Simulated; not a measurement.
# La4TaRh: one candidate of a structure search, part 2 of 3

Aim: relax a trial structure of La4TaRh and see where it ends.

DFT PBE, scalar-relativistic, plane waves, PAW.

### Step 3. A loose first relaxation

The input, input.yaml:

```yaml
crystal:
  lattice:
    - [3.13044293, -5.02329224, 0.0]
    - [3.13044293, 5.02329224, 0.0]
    - [0.0, 0.0, 4.81594714]
  atoms:
    - { symbol: La, position: [0.3419282, 0.6580718, 0.0] }
    - { symbol: La, position: [0.6580718, 0.3419282, 0.0] }
    - { symbol: La, position: [0.5, 0.0, 0.5] }
    - { symbol: La, position: [0.0, 0.5, 0.5] }
    - { symbol: Ta, position: [0.0, 0.0, 0.0] }
    - { symbol: Rh, position: [0.5, 0.5, 0.5] }
basis:
  ecutwfc: 420
kpoints:
  mp_grid: { grid: [4, 4, 4] }
hamiltonian:
  xc: pbe
scf:
  occupations: { method: gaussian, width: 0.1 }
  lower_state_search: "off"
output:
  forces: true
  stress: true
  eigenvalues: true
relax:
  adjacent_minimum: "off"
  f_tol: 0.04
  max_steps: 70
  cell: { stress_tol: 0.4 }
```

Run with:

```console
$ dft run input.yaml --threads 1 --pin off --max-ram 2560MiB --backend cpu --events-out ev --progress --plain --runs-dir out
```

Standard output:

```text
Warning: RAYON_NUM_THREADS=1 ignored (pool sized by the plan → 1); use --threads N
Engine: dft, x86_64-unknown-linux-gnu
Pseudopotentials: kind: paw
Pseudopotential: La, paw, valence charge 11, recommended cutoff 420 eV (normal), La.paw
Pseudopotential: Ta, paw, valence charge 13, recommended cutoff 420 eV (normal), Ta.paw
Pseudopotential: Rh, paw, valence charge 17, recommended cutoff 420 eV (normal), Rh.paw
Functional definition: PBE
  parameter kappa = 0.804
  parameter beta = 0.06672455060314922
  exchange = pbe_x(kappa = kappa, mu = beta*pi^2/3)
  correlation = pbe_c(beta = beta)
Crystal: 6 atoms, lattice volume = 151.463 Å³
Basis set: ecut = 420 eV, 2943 PW (Γ), exchange–correlation on 80×80×72 points (8 copies of the dense FFT grid, shifted against one another)
Bands: 45, of which v1, the nominal top of the filled ones, is band 37 counted from 1 (36 counted from 0)
Symmetry: 8 space group operations
Space group: Cmmm (ITA 65), of the structure as read, at distance tolerance 5.3e-5 Å
k-points: 21 of 64
Non-local potential: La, projectors of the file, l = 0: 3, l = 1: 2, l = 2: 2, l = 3: 3
Non-local potential: Ta, projectors of the file, l = 0: 3, l = 1: 2, l = 2: 2, l = 3: 1
Non-local potential: Rh, projectors of the file, l = 0: 3, l = 1: 2, l = 2: 2, l = 3: 1
PAW form: soft (Blöchl's): semilocal exchange-correlation on the pseudo side does not see the compensation charge
PAW one-centre angular grid: La, 590 points (default); XC on 64 Gauss nodes
PAW one-centre angular grid: Ta, 590 points (default); XC on 64 Gauss nodes
PAW one-centre angular grid: Rh, 590 points (default); XC on 64 Gauss nodes
Initial density: superposition of atomic densities (neutral atoms: chi_scale 0, normalization atom), corrected by the library's trained network
Initial wavefunctions: pseudopotential atomic-orbital guess
Functional: x = pbe(κ = 0.804, μ = 0.2195149727645171), c = pbe(β = 0.06672455060314922)
SCF iter   1: F=—  HF=-41330.916801 eV  |F-HF|=—  |Δ(HF+E_count)|=         —  Δρ=1.30e-2  dr2=7.58e-1  ethr=1.77e-3  ⟨swp⟩=6.0  Hψ=4407  notcnv=0
preconditioner: auto → Kerker (q_TF=auto, 2.421 Å⁻¹)  [metal: Δε(μ)=0.011 eV  Ē_g=9.599 eV  σ=0.100 eV  W_gap=0.06  n_scr=34 (ndim 8)  ℏωp=21.3 eV  f_vac=0.000  D(μ)=11.72/eV (n_scr^D=134)]
SCF iter   2: F=—  HF=-41330.864010 eV  |F-HF|=—  |Δ(HF+E_count)|=   5.28e-2  Δρ=4.92e-3  dr2=9.87e-2  ethr=1.02e-3  ⟨swp⟩=2.7  Hψ=1249  notcnv=0  defer=19
SCF iter   3: F=—  HF=-41330.856565 eV  |F-HF|=—  |Δ(HF+E_count)|=   7.44e-3  Δρ=1.31e-3  dr2=2.35e-3  ethr=1.33e-4  ⟨swp⟩=2.0  Hψ=1102  notcnv=0  defer=19
SCF iter   4: F=—  HF=-41330.856764 eV  |F-HF|=—  |Δ(HF+E_count)|=   1.99e-4  Δρ=2.90e-4  dr2=1.24e-4  ethr=3.18e-6  ⟨swp⟩=2.2  Hψ=1713  notcnv=0  defer=19
SCF iter   5: F=—  HF=-41330.856768 eV  |F-HF|=—  |Δ(HF+E_count)|=   4.18e-6  Δρ=7.93e-5  dr2=1.14e-5  ethr=1.68e-7  ⟨swp⟩=2.3  Hψ=1485  notcnv=0  defer=19
SCF iter   6: F=—  HF=-41330.856719 eV  |F-HF|=—  |Δ(HF+E_count)|=   4.94e-5  Δρ=2.50e-5  dr2=1.05e-6  ethr=1.54e-8  ⟨swp⟩=2.1  Hψ=1461  notcnv=0  defer=18
SCF iter   7: F=—  HF=-41330.856719 eV  |F-HF|=—  |Δ(HF+E_count)|=   1.34e-7  Δρ=7.85e-6  dr2=1.56e-7  ethr=1.35e-10  ⟨swp⟩=12.7  Hψ=5404  notcnv=0
SCF iter   8: F=-41330.856719 eV  HF=-41330.856719 eV  |F-HF|=9.01e-9  |Δ(HF+E_count)|=  4.58e-10  Δρ=2.67e-6  dr2=1.83e-8  ethr=1.35e-10  ⟨swp⟩=5.2  Hψ=3839  notcnv=0
SCF 1 converged in 8 iterations: F = -41330.856719 eV  dr2 = 1.83e-8
relax step   1: F+E_penalty+E_count = -41330.85671901 eV  Δ(F+E_penalty+E_count) = +0.000e0 eV  max|allowed force component| = 7.869e-1 eV/Å  Δτ_max = 0.0000 Å  P = +9.037 GPa  Ω = 151.463 Å³  (8 SCF iters, dr2 threshold 1.00e-7 eV, accepted)
Crystal: 6 atoms, lattice volume = 164.023 Å³
Basis set: ecut = 420 eV, 3195 PW (Γ), exchange–correlation on 80×80×72 points (8 copies of the dense FFT grid, shifted against one another)
Initial density: handed on by an earlier stage of this run
Initial wavefunctions: those handed on with the density
SCF iter   1: F=—  HF=-41332.338916 eV  |F-HF|=—  |Δ(HF+E_count)|=         —  Δρ=3.07e-2  dr2=5.46e0  ethr=3.10e-3  ⟨swp⟩=11.9  Hψ=5042  notcnv=0
preconditioner: auto → Kerker (q_TF=auto, 2.389 Å⁻¹)  [metal: Δε(μ)=0.002 eV  Ē_g=9.549 eV  σ=0.100 eV  W_gap=0.01  n_scr=34 (ndim 8)  ℏωp=20.5 eV  f_vac=0.000  D(μ)=12.86/eV (n_scr^D=146)]
SCF iter   2: F=—  HF=-41331.881095 eV  |F-HF|=—  |Δ(HF+E_count)|=   4.58e-1  Δρ=9.87e-3  dr2=6.34e-1  ethr=3.10e-3  ⟨swp⟩=3.1  Hψ=1586  notcnv=0  defer=20
SCF iter   3: F=—  HF=-41331.800069 eV  |F-HF|=—  |Δ(HF+E_count)|=   8.10e-2  Δρ=3.22e-3  dr2=5.46e-2  ethr=8.57e-4  ⟨swp⟩=2.9  Hψ=1181  notcnv=0  defer=21
SCF iter   4: F=—  HF=-41331.792326 eV  |F-HF|=—  |Δ(HF+E_count)|=   7.74e-3  Δρ=7.75e-4  dr2=1.29e-3  ethr=7.38e-5  ⟨swp⟩=2.2  Hψ=1784  notcnv=0  defer=21
SCF iter   5: F=—  HF=-41331.792281 eV  |F-HF|=—  |Δ(HF+E_count)|=   4.43e-5  Δρ=2.17e-4  dr2=2.12e-4  ethr=1.75e-6  ⟨swp⟩=2.0  Hψ=1667  notcnv=0  defer=21
SCF iter   6: F=—  HF=-41331.792291 eV  |F-HF|=—  |Δ(HF+E_count)|=   1.02e-5  Δρ=6.23e-5  dr2=1.77e-5  ethr=2.86e-7  ⟨swp⟩=2.0  Hψ=1140  notcnv=0  defer=21
SCF iter   7: F=—  HF=-41331.792290 eV  |F-HF|=—  |Δ(HF+E_count)|=   1.07e-6  Δρ=3.07e-5  dr2=4.72e-6  ethr=2.40e-8  ⟨swp⟩=2.1  Hψ=1646  notcnv=0  defer=21
SCF iter   8: F=-41331.792290 eV  HF=-41331.792290 eV  |F-HF|=1.18e-7  |Δ(HF+E_count)|=   3.93e-7  Δρ=7.75e-6  dr2=2.36e-7  ethr=8.11e-10  ⟨swp⟩=12.2  Hψ=5752  notcnv=0
SCF 2 converged in 8 iterations: F = -41331.792290 eV  dr2 = 2.36e-7
relax step   2: F+E_penalty+E_count = -41331.79228991 eV  Δ(F+E_penalty+E_count) = -9.356e-1 eV  max|allowed force component| = 1.844e-1 eV/Å  Δτ_max = 0.0768 Å  P = +3.914 GPa  Ω = 164.023 Å³  energy of the carried Pulay correction = -1.533e-3 eV  (8 SCF iters, dr2 threshold 6.00e-7 eV, accepted)
Crystal: 6 atoms, lattice volume = 171.020 Å³
Basis set: ecut = 420 eV, 3359 PW (Γ), exchange–correlation on 80×80×72 points (8 copies of the dense FFT grid, shifted against one another)
iter 1 solved again at ethr=2.26e-3 eV; its pass at ethr=3.10e-3 eV (dr2=1.68e0 eV) is discarded
SCF iter   1: F=—  HF=-41332.543436 eV  |F-HF|=—  |Δ(HF+E_count)|=         —  Δρ=1.66e-2  dr2=1.69e0  ethr=2.26e-3  ⟨swp⟩=1.0  Hψ=6378  notcnv=0
preconditioner: auto → Kerker (q_TF=auto, 2.373 Å⁻¹)  [metal: Δε(μ)=0.012 eV  Ē_g=9.510 eV  σ=0.100 eV  W_gap=0.07  n_scr=34 (ndim 8)  ℏωp=20.1 eV  f_vac=0.000  D(μ)=12.22/eV (n_scr^D=136)]
SCF iter   2: F=—  HF=-41332.397632 eV  |F-HF|=—  |Δ(HF+E_count)|=   1.46e-1  Δρ=6.06e-3  dr2=2.28e-1  ethr=2.26e-3  ⟨swp⟩=3.5  Hψ=1175  notcnv=0
SCF iter   3: F=—  HF=-41332.370976 eV  |F-HF|=—  |Δ(HF+E_count)|=   2.67e-2  Δρ=1.54e-3  dr2=7.43e-3  ethr=3.08e-4  ⟨swp⟩=2.8  Hψ=1925  notcnv=0  defer=1
SCF iter   4: F=—  HF=-41332.369810 eV  |F-HF|=—  |Δ(HF+E_count)|=   1.17e-3  Δρ=4.46e-4  dr2=7.83e-4  ethr=1.00e-5  ⟨swp⟩=3.2  Hψ=1898  notcnv=0  defer=3
SCF iter   5: F=—  HF=-41332.369719 eV  |F-HF|=—  |Δ(HF+E_count)|=   9.13e-5  Δρ=1.07e-4  dr2=3.44e-5  ethr=1.06e-6  ⟨swp⟩=2.1  Hψ=1419  notcnv=0  defer=3
SCF iter   6: F=—  HF=-41332.369793 eV  |F-HF|=—  |Δ(HF+E_count)|=   7.43e-5  Δρ=3.52e-5  dr2=4.32e-6  ethr=4.65e-8  ⟨swp⟩=2.0  Hψ=1498  notcnv=0  defer=3
SCF iter   7: F=-41332.369793 eV  HF=-41332.369793 eV  |F-HF|=2.34e-7  |Δ(HF+E_count)|=   2.49e-8  Δρ=1.11e-5  dr2=5.23e-7  ethr=8.11e-10  ⟨swp⟩=12.3  Hψ=6335  notcnv=0
SCF 3 converged in 7 iterations: F = -41332.369793 eV  dr2 = 5.23e-7
relax step   3: F+E_penalty+E_count = -41332.36979264 eV  Δ(F+E_penalty+E_count) = -5.775e-1 eV  max|allowed force component| = 3.749e-1 eV/Å  Δτ_max = 0.0147 Å  P = +1.724 GPa  Ω = 171.020 Å³  energy of the carried Pulay correction = -2.335e-3 eV  (7 SCF iters, dr2 threshold 6.00e-7 eV, accepted)
[... from here on, the SCF cycles and remarks between the steps are left out ...]
relax step   4: F+E_penalty+E_count = -41332.84901701 eV  Δ(F+E_penalty+E_count) = -4.792e-1 eV  max|allowed force component| = 4.422e-1 eV/Å  Δτ_max = 0.0627 Å  P = +0.486 GPa  Ω = 174.457 Å³  energy of the carried Pulay correction = -2.716e-3 eV  (7 SCF iters, dr2 threshold 6.00e-7 eV, accepted)
relax step   5: F+E_penalty+E_count = -41333.23336329 eV  Δ(F+E_penalty+E_count) = -3.843e-1 eV  max|allowed force component| = 4.967e-1 eV/Å  Δτ_max = 0.0923 Å  P = +0.786 GPa  Ω = 174.219 Å³  energy of the carried Pulay correction = -2.690e-3 eV  (8 SCF iters, dr2 threshold 6.00e-7 eV, accepted)
relax step   6: F+E_penalty+E_count = -41333.38039412 eV  Δ(F+E_penalty+E_count) = -1.470e-1 eV  max|allowed force component| = 3.673e-1 eV/Å  Δτ_max = 0.1441 Å  P = +1.515 GPa  Ω = 175.242 Å³  energy of the carried Pulay correction = -2.802e-3 eV  (8 SCF iters, dr2 threshold 6.00e-7 eV, accepted)
relax step   7: F+E_penalty+E_count = -41333.42898201 eV  Δ(F+E_penalty+E_count) = -4.859e-2 eV  max|allowed force component| = 8.548e-2 eV/Å  Δτ_max = 0.0415 Å  P = +0.093 GPa  Ω = 178.733 Å³  energy of the carried Pulay correction = -3.180e-3 eV  (7 SCF iters, dr2 threshold 6.00e-7 eV, accepted)
relax step   8: F+E_penalty+E_count = -41333.42727042 eV  Δ(F+E_penalty+E_count) = +1.712e-3 eV  max|allowed force component| = 6.833e-3 eV/Å  Δτ_max = 0.0076 Å  P = -0.387 GPa  Ω = 180.145 Å³  energy of the carried Pulay correction = -3.330e-3 eV  (6 SCF iters, dr2 threshold 4.57e-7 eV, rejected (line search))
relax step   9: F+E_penalty+E_count = -41333.43056729 eV  Δ(F+E_penalty+E_count) = -1.585e-3 eV  max|allowed force component| = 3.503e-3 eV/Å  Δτ_max = 0.0083 Å  P = -0.015 GPa  Ω = 179.010 Å³  energy of the carried Pulay correction = -3.210e-3 eV  (7 SCF iters, accepted)
relax step  10: F+E_penalty+E_count = -41333.52560933 eV  Δ(F+E_penalty+E_count) = -9.504e-2 eV  max|allowed force component| = 3.676e-3 eV/Å  Δτ_max = 0.0000 Å  P = +0.818 GPa  Ω = 179.010 Å³  stress off target by 1.44e0 GPa  SCF on the basis re-selected at this cell (its energy is not comparable with the rows above)  (6 SCF iters)
relax step  11: F+E_penalty+E_count = -41333.54369075 eV  Δ(F+E_penalty+E_count) = -1.808e-2 eV  max|allowed force component| = 7.446e-3 eV/Å  Δτ_max = 0.0067 Å  P = +0.054 GPa  Ω = 183.251 Å³  energy of the carried Pulay correction = -4.623e-4 eV  (7 SCF iters, dr2 threshold 6.00e-7 eV, accepted)
iter 1 solved again at ethr=4.74e-7 eV; its pass at ethr=3.10e-3 eV (dr2=3.51e-4 eV) is discarded
SCF iter   1: F=—  HF=-41333.543752 eV  |F-HF|=—  |Δ(HF+E_count)|=         —  Δρ=1.44e-4  dr2=1.01e-6  ethr=4.74e-7  ⟨swp⟩=4.3  Hψ=7231  notcnv=0
preconditioner: auto → Kerker (q_TF=auto, 2.346 Å⁻¹)  [metal: Δε(μ)=0.044 eV  Ē_g=9.631 eV  σ=0.100 eV  W_gap=0.23  n_scr=32 (ndim 8)  ℏωp=19.4 eV  f_vac=0.000  D(μ)=8.15/eV (n_scr^D=72)]
SCF iter   2: F=—  HF=-41333.544046 eV  |F-HF|=—  |Δ(HF+E_count)|=   2.94e-4  Δρ=7.27e-5  dr2=2.66e-7  ethr=1.37e-9  ⟨swp⟩=2.7  Hψ=1853  notcnv=0
SCF iter   3: F=—  HF=-41333.544108 eV  |F-HF|=—  |Δ(HF+E_count)|=   6.29e-5  Δρ=5.46e-6  dr2=2.00e-8  ethr=3.60e-10  ⟨swp⟩=1.8  Hψ=1159  notcnv=0
iter 4 did not close the SCF: its close was put off for the readings that it lacked (scf_convergence_deferred on its scf_iter line)
SCF iter   4: F=-41333.544109 eV  HF=-41333.544109 eV  |F-HF|=4.37e-10  |Δ(HF+E_count)|=   2.79e-7  Δρ=9.17e-7  dr2=3.13e-9  ethr=2.71e-11  ⟨swp⟩=2.0  Hψ=1429  notcnv=0
iter 5 did not close the SCF: its close was put off for the readings that it lacked (scf_convergence_deferred on its scf_iter line)
SCF iter   5: F=-41333.544109 eV  HF=-41333.544109 eV  |F-HF|=3.93e-10  |Δ(HF+E_count)|=  1.46e-10  Δρ=4.54e-7  dr2=1.08e-9  ethr=4.23e-12  ⟨swp⟩=2.4  Hψ=1496  notcnv=0
SCF iter   6: F=-41333.544109 eV  HF=-41333.544109 eV  |F-HF|=7.28e-11  |Δ(HF+E_count)|=  1.46e-11  Δρ=1.95e-7  dr2=1.37e-10  ethr=1.46e-12  ⟨swp⟩=6.5  Hψ=3623  notcnv=0
SCF 12 converged in 6 iterations: F = -41333.544109 eV  dr2 = 1.37e-10
relax step  12: F+E_penalty+E_count = -41333.54410872 eV  Δ(F+E_penalty+E_count) = -4.180e-4 eV  max|allowed force component| = 7.581e-3 eV/Å  Δτ_max = 0.0000 Å  P = +0.050 GPa  Ω = 183.251 Å³  stress off target by 2.28e-1 GPa  SCF on the basis re-selected at this cell (its energy is not comparable with the rows above)  (6 SCF iters)
basis re-selected at this cell: Δ(F+E_penalty+E_count) = -4.180e-4 eV, ΔP = -0.004 GPa vs the last step (what re-selecting the basis moved, of the pressure what is left beyond the Pulay correction that the steps carried, after the strain that the cell walked since its last selection, with what the two solves' SCF thresholds leave and, on support functions, any second-order correction that the steps lacked; it is no measure of the basis error at this ecutwfc). This SCF's stress stands 2.28e-1 GPa from its target on what of the cell is left free (relax.cell.stress_tol is 4.00e-1 GPa) and its largest allowed force component is 7.58e-3 eV/Å (relax.f_tol is 4.00e-2 eV/Å): within both
SCF converged after 6 iterations
Free energy (F): -41333.544109 eV
Harris-Foulkes:  -41333.544109 eV  (|F-HF|=7.28e-11)
Internal energy: -41333.503344 eV  (E = F + TS)
E sigma→0 (E₀):  -41333.523727 eV
Entropy (-TS):   -0.040764 eV (-6.794 meV/atom)
Fermi energy:    12.172844 eV
--- Per-component energies (eV) ---
  E_band       = -566.791112
  E_kinetic    = 1717.367566
  E_local      = -5212.309653  (includes V_loc(G=0)·N_el)
  E_nonlocal   = 756.589237
  E_hartree    = 1942.026775
  E_xc         = -997.143454
  E_vxc        = -1072.396776  (∫ρ·V_xc dr)
  E_paw        = -33651.373525  (= ΣΔE_a)
  E_vpaw       = -640.095983  (= ΣTr[D̂ρ^β])
  E_aug_tail   = 0.001044  (compensation charges beyond the density's cutoff)
  E_ewald      = -5888.661335
  E_smearing   = -0.040764  (= −TS)
  E_closure    = 0.000000  (closes the sum)
  Σ components = -41333.544109   (vs F -41333.544109, Δ=0.00e0)
--- Forces (eV/Å), atoms counted from 1 ---
  atom   1  La     0.00000000    -0.00758093    -0.00000000
  atom   2  La    -0.00000000     0.00758093     0.00000000
  atom   3  La    -0.00000000     0.00000000     0.00000000
  atom   4  La    -0.00000000     0.00000000     0.00000000
  atom   5  Ta    -0.00000000     0.00000000     0.00000000
  atom   6  Rh     0.00000000     0.00000000     0.00000000
  max |Σ_I F_I| component: 1.96e-28 eV/Å
--- Stress (GPa, compression-positive) ---
       -0.153119      -0.000000      -0.000000
       -0.000000       0.228103      -0.000000
       -0.000000      -0.000000       0.074141
  P = ⅓ Tr σ = 0.0497 GPa (0.497 kbar)
--- Band table (eV; the first three rows and the last of 21) ---
  k-point 0: bands = ["-65.9306", "-55.7662", "-34.0065", "-33.8976", "-33.7379", "-22.3694", "-22.2954", "-22.2065", "-20.5216", "-20.3889", "-20.0543", "-19.6510", "-4.9484", "-4.9355", "-4.6998", "-4.2993", "-4.2235", "-4.0947", "-3.9555", "-3.8195", "-3.6908", "-3.4476", "-3.2847", "-2.8400", "8.1946", "8.4278", "9.0639", "9.3565", "9.4094", "9.5529", "10.3627", "10.7591", "10.9353", "11.3568", "11.4396", "11.5310", "12.0567", "12.2438", "13.5866", "13.6178", "13.6815", "13.6893", "13.7956", "13.8302", "14.0451"]
  k-point 1: bands = ["-65.9306", "-55.7662", "-34.0065", "-33.8976", "-33.7379", "-22.3695", "-22.2954", "-22.2065", "-20.5020", "-20.3886", "-20.0758", "-19.6509", "-4.9922", "-4.8466", "-4.6878", "-4.4769", "-4.2726", "-4.0999", "-3.9229", "-3.5496", "-3.5273", "-3.5191", "-3.4785", "-2.8527", "8.4778", "8.6890", "9.0631", "9.2017", "9.3923", "9.4260", "10.0651", "10.8247", "11.1252", "11.3028", "11.5128", "11.5675", "12.3230", "12.3395", "12.6693", "12.8500", "13.2097", "13.5936", "13.7798", "13.9065", "13.9912"]
  k-point 2: bands = ["-65.9306", "-55.7662", "-34.0065", "-33.8976", "-33.7379", "-22.3696", "-22.2954", "-22.2065", "-20.4803", "-20.3883", "-20.0996", "-19.6508", "-4.9920", "-4.9609", "-4.6248", "-4.2682", "-4.2467", "-4.0978", "-4.0281", "-3.8645", "-3.6156", "-3.3400", "-3.3039", "-2.8665", "8.6311", "8.8699", "9.0602", "9.1589", "9.4188", "9.4729", "9.9031", "10.6968", "11.4140", "11.5316", "11.6523", "11.8129", "11.8646", "12.0729", "12.3580", "12.5838", "12.8547", "13.1501", "13.7264", "13.8678", "14.0190"]
  k-point 20: bands = ["-65.9306", "-55.7662", "-34.0074", "-33.8983", "-33.7379", "-22.3694", "-22.2957", "-22.2113", "-20.4533", "-20.3905", "-20.0574", "-19.6889", "-5.1584", "-4.9314", "-4.7524", "-4.3831", "-4.3427", "-4.1772", "-3.8413", "-3.7171", "-3.5700", "-3.5104", "-3.3168", "-2.8334", "9.5907", "9.6138", "9.6313", "9.8842", "9.9921", "10.4011", "10.4435", "10.4619", "10.8734", "11.2754", "11.3004", "11.5425", "11.5864", "12.4864", "12.4959", "12.7377", "13.1343", "13.2686", "13.6057", "13.6711", "13.7612"]
--- Relaxed structure (10 steps of the walk, 9 accepted, 2 SCFs on fresh bases) ---
  F+E_penalty+E_count = -41333.54410872 eV   max|allowed force component| = 7.581e-3 eV/Å   (the final SCF, on the basis selected at the relaxed cell)
  cell:  # Å, volume = 183.2507 Å³
    - [3.7033927678791083, -4.244016119839007, -4.1256764086138664e-33]
    - [3.7033927678791083, 4.244016119839007, 1.863598156193704e-33]
    - [-1.7400172329925014e-33, 2.8710284344376272e-33, 5.82960195530707]
  atoms:
    - { symbol: La, position: [0.32391111373543024, 0.6760888862645696, 9.621952956331904e-50] }
    - { symbol: La, position: [0.6760888862645696, 0.32391111373543024, 0.0] }
    - { symbol: La, position: [0.5, -2.7755575615628914e-17, 0.5] }
    - { symbol: La, position: [-2.7755575615628914e-17, 0.5, 0.5] }
    - { symbol: Ta, position: [-1.438899856488698e-20, 1.438899856488668e-20, 4.636507688359277e-69] }
    - { symbol: Rh, position: [0.49999999999999994, 0.49999999999999994, 0.5] }
```

Wall time 78 s (1 thread of Intel Xeon 6975P-C (Granite Rapids), shared host); peak memory 0.63 GiB.

The steps of the relaxation:

| step | energy from step 1 (eV/cell) | largest force component (eV/Å) | pressure (GPa) | volume (Å³) |
| --- | --- | --- | --- | --- |
| 1 | 0.0000 | 0.7869 | 9.04 | 151.46 |
| 2 | -0.9356 | 0.1844 | 3.91 | 164.02 |
| 3 | -1.5131 | 0.3749 | 1.72 | 171.02 |
| 4 | -1.9923 | 0.4422 | 0.49 | 174.46 |
| 5 | -2.3766 | 0.4967 | 0.79 | 174.22 |
| 6 | -2.5237 | 0.3673 | 1.52 | 175.24 |
| 7 | -2.5723 | 0.0855 | 0.09 | 178.73 |
| 8 | -2.5706 | 0.0068 | -0.39 | 180.15 |
| 9 | -2.5738 | 0.0035 | -0.01 | 179.01 |
| 10 | -2.6689 | 0.0037 | 0.82 | 179.01 |
| 11 | -2.6870 | 0.0074 | 0.05 | 183.25 |
| 12 | -2.6874 | 0.0076 | 0.05 | 183.25 |

Step 1 is the start. Steps 10, 12 each repeat the geometry before them on a plane-wave basis chosen anew, so the energy can jump there without any move. Step 8 was tried and not accepted.

Lengths and angles in the start's conventional setting:

|  | before | after | change |
| --- | --- | --- | --- |
| a (Å) | 6.261 | 7.407 | +18.3 % |
| b (Å) | 10.047 | 8.488 | -15.5 % |
| c (Å) | 4.816 | 5.830 | +21.0 % |
| volume (Å³/atom) | 25.24 | 30.54 | +21.0 % |
| shortest distance (Å) | 2.884 | 2.749 | -4.7 % |
| space group (0.01 Å) | Cmmm | Cmmm | same |

The run keeps the 8 symmetry operations of the start, so it could not have lowered the symmetry.

### Step 4. Spin check on a coarse mesh

The input, input.yaml:

```yaml
crystal:
  lattice:
    - [3.7033927679, -4.2440161198, 0.0]
    - [3.7033927679, 4.2440161198, 0.0]
    - [0.0, 0.0, 5.8296019553]
  atoms:
    - { symbol: La, position: [0.3239111137, 0.6760888863, 0.0] }
    - { symbol: La, position: [0.6760888863, 0.3239111137, 0.0] }
    - { symbol: La, position: [0.5, 0.0, 0.5] }
    - { symbol: La, position: [0.0, 0.5, 0.5] }
    - { symbol: Ta, position: [0.0, 0.0, 0.0] }
    - { symbol: Rh, position: [0.5, 0.5, 0.5], spin: 1.0 }
basis:
  ecutwfc: 420
kpoints:
  mp_grid: { grid: [4, 4, 4] }
hamiltonian:
  xc: pbe
scf:
  occupations: { method: gaussian, width: 0.1 }
  lower_state_search: "off"
output:
  forces: true
  stress: true
  eigenvalues: true
  populations: true
magnetization:
  spin_polarized: true
```

Run with:

```console
$ dft run input.yaml --threads 1 --pin off --max-ram 2560MiB --backend cpu --events-out ev --progress --plain --runs-dir out
```

Standard output (excerpt; [...] marks lines left out):

```text
[...]
SCF converged after 18 iterations
Magnetization: 0.0000 μB (37.0000 up, 37.0000 down)
Absolute magnetization: 0.0000 μB (∫|ρ↑−ρ↓|, with the PAW one-centre terms)
Spin contamination: 0.0000 ħ² per cell (⟨S²⟩ above its minimum at these occupations)
[...]
        0.000000       0.228101       0.000000
        0.000000       0.000000       0.074140
  P = ⅓ Tr σ = 0.0497 GPa (0.497 kbar)
--- Band table (eV; the first three rows and the last of 42) ---
[...]
--- Löwdin populations: 6 sites ---
  site symbol       q [e]    m [muB]
     0     La     11.2634    -0.0000
     1     La     11.2634    -0.0000
     2     La     10.9089    -0.0000
     3     La     10.9089    -0.0000
     4     Ta     12.5597     0.0000
     5     Rh     16.9171     0.0000
  spilling = 0.002413 (of n_electrons = 74.000000)
```

Wall time 27 s (1 thread of Intel Xeon 6975P-C (Granite Rapids), shared host); peak memory 0.74 GiB.

Site by site:

| atom | Löwdin electrons |
| --- | --- |
| La1 | 11.26 |
| La2 | 11.26 |
| La3 | 10.91 |
| La4 | 10.91 |
| Ta5 | 12.56 |
| Rh6 | 16.92 |

The Löwdin counts miss 0.18 of the 74 electrons, which the atomic orbitals do not span, so they are no charges.

The same cell is solved with trial moments on Rh. The largest site moment that stays is 0.00 μB and the cell's total 0.00 μB. The workflow keeps spin only above 0.25 μB on a site, so the next run goes without spin.

(Part 2 of 3 ends here.)
